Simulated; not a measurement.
# ZrP3Os: what a guessed cell relaxes into, part 3 of 4

Aim: relax a trial structure of ZrP3Os and see where it ends.

DFT PBE, scalar-relativistic, plane waves, PAW. The steps go on from the part before.

### Step 4. Spin check on a coarse mesh

input.yaml reads:

```yaml
crystal:
  lattice:
    - [4.8463518568, 0.0, 0.0]
    - [0.0, 4.8463518568, 0.0]
    - [0.0, 0.0, 4.8463518568]
  atoms:
    - { symbol: Zr, position: [0.5, 0.5, 0.5], spin: 1.0 }
    - { symbol: P, position: [0.5, 0.5, 0.0] }
    - { symbol: P, position: [0.0, 0.5, 0.5] }
    - { symbol: P, position: [0.5, 0.0, 0.5] }
    - { symbol: Os, position: [0.0, 0.0, 0.0], spin: 1.0 }
basis:
  ecutwfc: 420
kpoints:
  mp_grid: { grid: [4, 4, 4] }
hamiltonian:
  xc: pbe
scf:
  occupations: { method: gaussian, width: 0.1 }
  lower_state_search: "off"
output:
  forces: true
  stress: true
  eigenvalues: true
  populations: true
magnetization:
  spin_polarized: true
```

Started as:

```sh
> dft run input.yaml --threads 1 --pin off --max-ram 2560MiB --backend cpu --events-out ev --progress --plain --runs-dir out
```

Output, shortened:

```text
[...]
SCF converged after 24 iterations
Magnetization: 2.8062 μB (22.9031 up, 20.0969 down)
Absolute magnetization: 3.5917 μB (∫|ρ↑−ρ↓|, with the PAW one-centre terms)
Spin contamination: 0.3174 ħ² per cell (⟨S²⟩ above its minimum at these occupations)
[...]
       -0.000000       2.949711       0.000000
        0.000000       0.000000       2.949711
  P = ⅓ Tr σ = 2.9497 GPa (29.497 kbar)
--- Band table (eV; the first three rows and the last of 20) ---
[...]
--- Löwdin populations: 5 sites ---
  site symbol       q [e]    m [muB]
     0     Zr     11.9599     0.1149
     1      P      5.1294    -0.1322
     2      P      5.1294    -0.1322
     3      P      5.1294    -0.1322
     4     Os     15.4353     3.0776
  spilling = 0.005036 (of n_electrons = 43.000000)
```

It took 11 s on 1 thread of Intel Xeon Platinum 8259CL at 2.50GHz (Skylake/Cascade Lake), shared host; peak memory 0.48 GiB.

By site:

```
atom  moment in the atom's sphere (μB)  Löwdin electrons
 Zr1                              0.06             11.96
  P2                             -0.06              5.13
  P3                             -0.06              5.13
  P4                             -0.06              5.13
 Os5                              2.89             15.44
```

The Löwdin counts miss 0.22 of the 43 electrons, which the atomic orbitals do not span, so they are no charges.

The same cell is solved with trial moments on Os and Zr. The largest site moment that stays is 2.89 μB and the cell's total 2.81 μB. The workflow keeps spin only above 0.25 μB on a site, so spin is kept from here on.

### Step 5. Relaxation on the finer mesh

The end of the coarse run is made exact in the group found at a tolerance of 0.06 Å and reduced to its primitive cell.

input.yaml reads:

```yaml
crystal:
  lattice:
    - [4.8463518568, 0.0, 0.0]
    - [0.0, 4.8463518568, 0.0]
    - [0.0, 0.0, 4.8463518568]
  atoms:
    - { symbol: Zr, position: [0.5, 0.5, 0.5] }
    - { symbol: P, position: [0.5, 0.5, 0.0] }
    - { symbol: P, position: [0.0, 0.5, 0.5] }
    - { symbol: P, position: [0.5, 0.0, 0.5] }
    - { symbol: Os, position: [0.0, 0.0, 0.0], spin: 3.18 }
basis:
  ecutwfc: 420
kpoints:
  mp_grid: { grid: [8, 8, 8] }
hamiltonian:
  xc: pbe
scf:
  occupations: { method: gaussian, width: 0.1 }
output:
  forces: true
  stress: true
  eigenvalues: true
  populations: true
magnetization:
  spin_polarized: true
relax:
  adjacent_minimum: "off"
  f_tol: 0.01
  max_steps: 80
  cell: { stress_tol: 0.05 }
```

Started as:

```sh
> dft run input.yaml --threads 1 --pin off --max-ram 2560MiB --backend cpu --events-out ev --progress --plain --runs-dir out
```

Output:

```text
Warning: RAYON_NUM_THREADS=1 ignored (pool sized by the plan → 1); use --threads N
[... 10 set-up lines as earlier in the session ...]
Crystal: 5 atoms, lattice volume = 113.827 Å³
Basis set: ecut = 420 eV, 2205 PW (Γ), exchange–correlation on 72×72×72 points (8 copies of the dense FFT grid, shifted against one another)
Bands: 29, of which v1, the nominal top of the filled ones, is band 22 counted from 1 (21 counted from 0)
[... 1 set-up line as earlier in the session ...]
Space group: Pm-3m (ITA 221), of the structure as read, at distance tolerance 4.8e-5 Å
Magnetic group: BNS 221.92 (UNI 1594), of the structure as read, at distance tolerance 4.8e-5 Å
k-points: 35 of 512
[... 7 set-up lines as earlier in the session ...]
Initial density: superposition of atomic densities (chi_scale 0.1, normalization cell, long waves kept (reshape's long-wave potential 0.00 eV rms))
Starting moments: Σ|m| = 3.18 μB on 1 of 5 sites
[... 2 set-up lines as earlier in the session ...]
SCF iter   1: F=—  HF=-17833.027721 eV  |F-HF|=—  |Δ(HF+E_count)|=         —  Δρ=4.85e-2 (↑4.34e-2 ↓4.85e-2)  dr2=3.64e1  dr2_m=6.56e-2  M=3.493 μB ∫|m|=4.162 μB  β_m=0.30  ethr=3.10e-3  ⟨swp⟩=7.8  Hψ=9582  notcnv=0
Mixer restart at iter 1: flushing history
preconditioner: auto → Kerker (q_TF=auto, 2.320 Å⁻¹)  [metal: Δε(μ)=0.005 eV  Ē_g=5.669 eV  σ=0.100 eV  W_gap=0.03  n_scr=26 (ndim 8)  ℏωp=18.1 eV  f_vac=0.000  D(μ)=3.67/eV (n_scr^D=26)]
spin=Collinear: Kerker preconditioning applied to the charge; magnetization (m = ρ↑ − ρ↓) channel mixes plain (no charge-response kernel on spin).
SCF iter   2: F=—  HF=-17829.991980 eV  |F-HF|=—  |Δ(HF+E_count)|=    3.04e0  Δρ=3.10e-2 (↑2.48e-2 ↓3.10e-2)  dr2=1.32e1  dr2_m=5.95e-2  M=3.500 μB ∫|m|=4.220 μB  β_m=0.51  ethr=3.10e-3  ⟨swp⟩=3.1  Hψ=4057  notcnv=0  defer=108
SCF iter   3: F=—  HF=-17827.619250 eV  |F-HF|=—  |Δ(HF+E_count)|=    2.37e0  Δρ=9.38e-3 (↑9.37e-3 ↓9.38e-3)  dr2=4.95e-1  dr2_m=5.59e-3  M=3.130 μB ∫|m|=4.049 μB  β_m=0.64  ethr=3.10e-3  ⟨swp⟩=3.3  Hψ=4193  notcnv=0  defer=109
SCF iter   4: F=—  HF=-17827.947214 eV  |F-HF|=—  |Δ(HF+E_count)|=   3.28e-1  Δρ=7.25e-3 (↑3.55e-3 ↓7.25e-3)  dr2=1.28e-1  dr2_m=1.16e-2  M=2.946 μB ∫|m|=3.917 μB  β_m=0.82  ethr=1.15e-3  ⟨swp⟩=2.8  Hψ=3791  notcnv=0  defer=111
SCF iter   5: F=—  HF=-17828.109499 eV  |F-HF|=—  |Δ(HF+E_count)|=         —  Δρ=7.78e-3 (↑3.03e-3 ↓7.78e-3)  dr2=7.46e-2  dr2_m=2.78e-2  M=2.597 μB ∫|m|=3.575 μB  β_m=0.82  ethr=2.98e-4  ⟨swp⟩=2.5  Hψ=3934  notcnv=0  defer=120
Mixer restart at iter 5: flushing history
SCF iter   6: F=—  HF=-17828.113048 eV  |F-HF|=—  |Δ(HF+E_count)|=   3.55e-3  Δρ=3.40e-3 (↑1.85e-3 ↓3.40e-3)  dr2=9.73e-3  dr2_m=5.56e-3  M=2.548 μB ∫|m|=3.514 μB  β_m=0.91  ethr=1.74e-4  ⟨swp⟩=2.0  Hψ=3045  notcnv=0  defer=122
SCF iter   7: F=—  HF=-17828.113423 eV  |F-HF|=—  |Δ(HF+E_count)|=   3.76e-4  Δρ=1.10e-3 (↑2.94e-4 ↓1.10e-3)  dr2=6.92e-4  dr2_m=3.29e-4  M=2.517 μB ∫|m|=3.481 μB  β_m=0.95  ethr=2.26e-5  ⟨swp⟩=2.3  Hψ=3528  notcnv=0  defer=122
SCF iter   8: F=—  HF=-17828.115123 eV  |F-HF|=—  |Δ(HF+E_count)|=   1.70e-3  Δρ=5.97e-4 (↑9.76e-5 ↓5.97e-4)  dr2=7.59e-4  dr2_m=8.93e-5  M=2.521 μB ∫|m|=3.492 μB  β_m=0.98  ethr=1.61e-6  ⟨swp⟩=2.4  Hψ=3579  notcnv=0  defer=122
SCF iter   9: F=—  HF=-17828.115034 eV  |F-HF|=—  |Δ(HF+E_count)|=   8.91e-5  Δρ=7.19e-4 (↑8.94e-5 ↓7.19e-4)  dr2=1.13e-3  dr2_m=1.52e-4  M=2.517 μB ∫|m|=3.484 μB  β_m=0.99  ethr=1.61e-6  ⟨swp⟩=2.0  Hψ=3468  notcnv=0  defer=122
SCF iter  10: F=—  HF=-17828.115346 eV  |F-HF|=—  |Δ(HF+E_count)|=   3.12e-4  Δρ=5.55e-4 (↑9.83e-5 ↓5.55e-4)  dr2=7.30e-4  dr2_m=1.03e-4  M=2.512 μB ∫|m|=3.475 μB  β_m=0.99  ethr=1.61e-6  ⟨swp⟩=2.0  Hψ=2542  notcnv=0  defer=122
SCF iter  11: F=—  HF=-17828.115331 eV  |F-HF|=—  |Δ(HF+E_count)|=   1.52e-5  Δρ=1.30e-4 (↑2.26e-5 ↓1.30e-4)  dr2=4.69e-5  dr2_m=5.17e-6  M=2.509 μB ∫|m|=3.473 μB  β_m=1.00  ethr=1.61e-6  ⟨swp⟩=1.9  Hψ=2460  notcnv=0  defer=122
SCF iter  12: F=—  HF=-17828.115265 eV  |F-HF|=—  |Δ(HF+E_count)|=   6.61e-5  Δρ=1.32e-5 (↑4.22e-6 ↓1.32e-5)  dr2=8.00e-7  dr2_m=3.78e-8  M=2.509 μB ∫|m|=3.473 μB  β_m=1.00  ethr=1.09e-7  ⟨swp⟩=2.0  Hψ=2808  notcnv=0  defer=122
SCF iter  13: F=—  HF=-17828.115265 eV  |F-HF|=—  |Δ(HF+E_count)|=   1.20e-7  Δρ=3.15e-6 (↑1.64e-6 ↓3.15e-6)  dr2=3.51e-8  dr2_m=3.03e-9  M=2.509 μB ∫|m|=3.473 μB  β_m=1.00  ethr=1.86e-9  ⟨swp⟩=2.4  Hψ=3017  notcnv=0  defer=123
SCF iter  14: F=—  HF=-17828.115265 eV  |F-HF|=—  |Δ(HF+E_count)|=   4.08e-9  Δρ=1.60e-6 (↑2.85e-7 ↓1.60e-6)  dr2=9.01e-9  dr2_m=6.36e-10  M=2.509 μB ∫|m|=3.473 μB  β_m=1.00  ethr=8.15e-11  ⟨swp⟩=2.1  Hψ=2930  notcnv=0  defer=123
SCF iter  15: F=-17828.115265 eV  HF=-17828.115265 eV  |F-HF|=3.15e-8  |Δ(HF+E_count)|=   3.64e-9  Δρ=2.86e-6 (↑4.43e-7 ↓2.86e-6)  dr2=3.52e-8  dr2_m=1.70e-9  M=2.509 μB ∫|m|=3.473 μB  ethr=2.10e-11  ⟨swp⟩=9.0  Hψ=8332  notcnv=0
SCF 1 converged in 15 iterations: F = -17828.115265 eV  dr2 = 3.52e-8
relax step   1: F+E_penalty+E_count = -17828.11526523 eV  Δ(F+E_penalty+E_count) = +0.000e0 eV  max|allowed force component| = 1.549e-29 eV/Å  Δτ_max = 0.0000 Å  P = +2.913 GPa  Ω = 113.827 Å³  (15 SCF iters, dr2 threshold 1.00e-7 eV, accepted)
[... 20 lines left out ...]
relax step   2: F+E_penalty+E_count = -17828.15827672 eV  Δ(F+E_penalty+E_count) = -4.301e-2 eV  max|allowed force component| = 7.231e-30 eV/Å  Δτ_max = 0.0000 Å  P = +0.134 GPa  Ω = 118.544 Å³  energy of the carried Pulay correction = -7.365e-4 eV  (11 SCF iters, dr2 threshold 5.00e-7 eV, accepted)
[... 14 lines left out ...]
relax step   3: F+E_penalty+E_count = -17828.15834315 eV  Δ(F+E_penalty+E_count) = -6.643e-5 eV  max|allowed force component| = 3.576e-30 eV/Å  Δτ_max = 0.0000 Å  P = +0.006 GPa  Ω = 118.781 Å³  energy of the carried Pulay correction = -7.726e-4 eV  (9 SCF iters, dr2 threshold 4.46e-8 eV, accepted)
[... 14 lines left out ...]
relax step   4: F+E_penalty+E_count = -17828.15920839 eV  Δ(F+E_penalty+E_count) = -8.652e-4 eV  max|allowed force component| = 4.049e-30 eV/Å  Δτ_max = 0.0000 Å  P = +0.014 GPa  Ω = 118.781 Å³  stress off target by 1.38e-2 GPa  SCF on the basis re-selected at this cell (its energy is not comparable with the rows above)  (9 SCF iters)
basis re-selected at this cell: Δ(F+E_penalty+E_count) = -8.652e-4 eV, ΔP = +0.008 GPa vs the last step (what re-selecting the basis moved, of the pressure what is left beyond the Pulay correction that the steps carried, after the strain that the cell walked since its last selection, with what the two solves' SCF thresholds leave and, on support functions, any second-order correction that the steps lacked; it is no measure of the basis error at this ecutwfc). This SCF's stress stands 1.38e-2 GPa from its target on what of the cell is left free (relax.cell.stress_tol is 5.00e-2 GPa) and its largest allowed force component is 4.05e-30 eV/Å (relax.f_tol is 1.00e-2 eV/Å): within both
SCF converged after 9 iterations
Magnetization: 2.5667 μB (22.7834 up, 20.2166 down)
Absolute magnetization: 3.7036 μB (∫|ρ↑−ρ↓|, with the PAW one-centre terms)
Spin contamination: 0.4775 ħ² per cell (⟨S²⟩ above its minimum at these occupations)
Per-site moments (μB) at R_I (Å): [(0.04165913954343076, 1.0138553888554886), (-0.10711644262300657, 1.0138553888554886), (-0.10711644262300679, 1.0138553888554886), (-0.1071164426230067, 1.0138553888554886), (2.90813456464596, 1.43380804120448)]
Free energy (F): -17828.159208 eV
Harris-Foulkes:  -17828.159208 eV  (|F-HF|=3.64e-11)
Internal energy: -17828.122484 eV  (E = F + TS)
E sigma→0 (E₀):  -17828.140846 eV
Entropy (-TS):   -0.036724 eV (-7.345 meV/atom)
Fermi energy:    7.915603 eV
--- Per-component energies (eV) ---
  E_band       = -454.936067
  E_kinetic    = 1101.836289
  E_local      = -2857.388492  (includes V_loc(G=0)·N_el)
  E_nonlocal   = 179.160742
  E_hartree    = 1040.340837
  E_xc         = -604.841099
  E_vxc        = -646.276056  (∫ρ·V_xc dr)
  E_paw        = -13674.135437  (= ΣΔE_a)
  E_vpaw       = -312.949957  (= ΣTr[D̂ρ^β])
  E_aug_tail   = -0.000037  (compensation charges beyond the density's cutoff)
  E_ewald      = -3013.095289
  E_smearing   = -0.036724  (= −TS)
  E_closure    = 0.000000  (closes the sum)
  Σ components = -17828.159208   (vs F -17828.159208, Δ=0.00e0)
--- Forces (eV/Å), atoms counted from 1 ---
  atom   1  Zr     0.00000000    -0.00000000     0.00000000
  atom   2  P      0.00000000    -0.00000000    -0.00000000
  atom   3  P     -0.00000000     0.00000000     0.00000000
  atom   4  P     -0.00000000     0.00000000     0.00000000
  atom   5  Os     0.00000000     0.00000000    -0.00000000
  max |Σ_I F_I| component: 6.05e-30 eV/Å
--- Stress (GPa, compression-positive) ---
        0.013750       0.000000      -0.000000
        0.000000       0.013750      -0.000000
       -0.000000      -0.000000       0.013750
  P = ⅓ Tr σ = 0.0138 GPa (0.138 kbar)
--- Band table (eV; the first three rows and the last of 70) ---
  k-point 0 ↑: bands = ["-78.4834", "-40.0185", "-38.0707", "-38.0707", "-38.0707", "-18.2718", "-18.2718", "-18.2718", "-3.0291", "-1.2638", "-1.2638", "5.3364", "5.3364", "5.3364", "5.8651", "5.8651", "5.8651", "6.1169", "6.1169", "6.7830", "7.9398", "7.9398", "7.9398", "8.7713", "8.7713", "8.7713", "9.0220", "9.0220", "9.0220"]
[... 3 lines left out ...]
--- Relaxed structure (3 steps of the walk, 3 accepted, 1 SCFs on fresh bases) ---
  F+E_penalty+E_count = -17828.15920839 eV   max|allowed force component| = 4.049e-30 eV/Å   (the final SCF, on the basis selected at the relaxed cell)
  cell:  # Å, volume = 118.7808 Å³
    - [4.915662491420551, -3.1296361596292583e-34, 3.209883240645393e-34]
    - [-3.1296361596292583e-34, 4.915662491420551, 0.0]
    - [3.209883240645393e-34, 0.0, 4.915662491420551]
  atoms:
    - { symbol: Zr, position: [0.5, 0.5, 0.5] }
    - { symbol: P, position: [0.5, 0.5, 5.381429599223208e-37] }
    - { symbol: P, position: [2.8149016365028755e-36, 0.5, 0.5] }
    - { symbol: P, position: [0.5, 4.45002832224706e-37, 0.5] }
    - { symbol: Os, position: [1.986989390505434e-36, 1.0659370167662637e-36, -4.967473476168333e-37] }
--- Löwdin populations: 5 sites ---
  site symbol       q [e]    m [muB]
     0     Zr     11.8755     0.0869
     1      P      5.1482    -0.2118
     2      P      5.1482    -0.2118
     3      P      5.1482    -0.2118
     4     Os     15.4736     3.1077
  spilling = 0.004797 (of n_electrons = 43.000000)
```

Wall time 88 s (1 thread of Intel Xeon Platinum 8259CL at 2.50GHz (Skylake/Cascade Lake), shared host); peak memory 0.57 GiB.

Relaxation path:

| step | energy from step 1 (eV/cell) | largest force component (eV/Å) | pressure (GPa) | volume (Å³) |
| --- | --- | --- | --- | --- |
| 1 | 0.0000 | 0.0000 | 2.91 | 113.83 |
| 2 | -0.0430 | 0.0000 | 0.13 | 118.54 |
| 3 | -0.0431 | 0.0000 | 0.01 | 118.78 |
| 4 | -0.0439 | 0.0000 | 0.01 | 118.78 |

Step 1 is the start. Step 4 repeats the geometry before it on a plane-wave basis chosen anew for that cell, so its energy need not be comparable with the rows above.

|  | before | after | change |
| --- | --- | --- | --- |
| a (Å) | 4.846 | 4.916 | +1.4 % |
| b (Å) | 4.846 | 4.916 | +1.4 % |
| c (Å) | 4.846 | 4.916 | +1.4 % |
| volume (Å³/atom) | 22.77 | 23.76 | +4.4 % |
| shortest distance (Å) | 2.423 | 2.458 | +1.4 % |
| space group (0.01 Å) | Pm-3m | Pm-3m | same |

The run keeps the 48 symmetry operations of the start, so it could not have lowered the symmetry.

Site by site:

```
atom  moment in the atom's sphere (μB)  Löwdin electrons
 Zr1                              0.04             11.88
  P2                             -0.11              5.15
  P3                             -0.11              5.15
  P4                             -0.11              5.15
 Os5                              2.91             15.47
```

The Löwdin counts miss 0.21 of the 43 electrons, which the atomic orbitals do not span, so they are no charges.

(Part 3 of 4 ends here.)
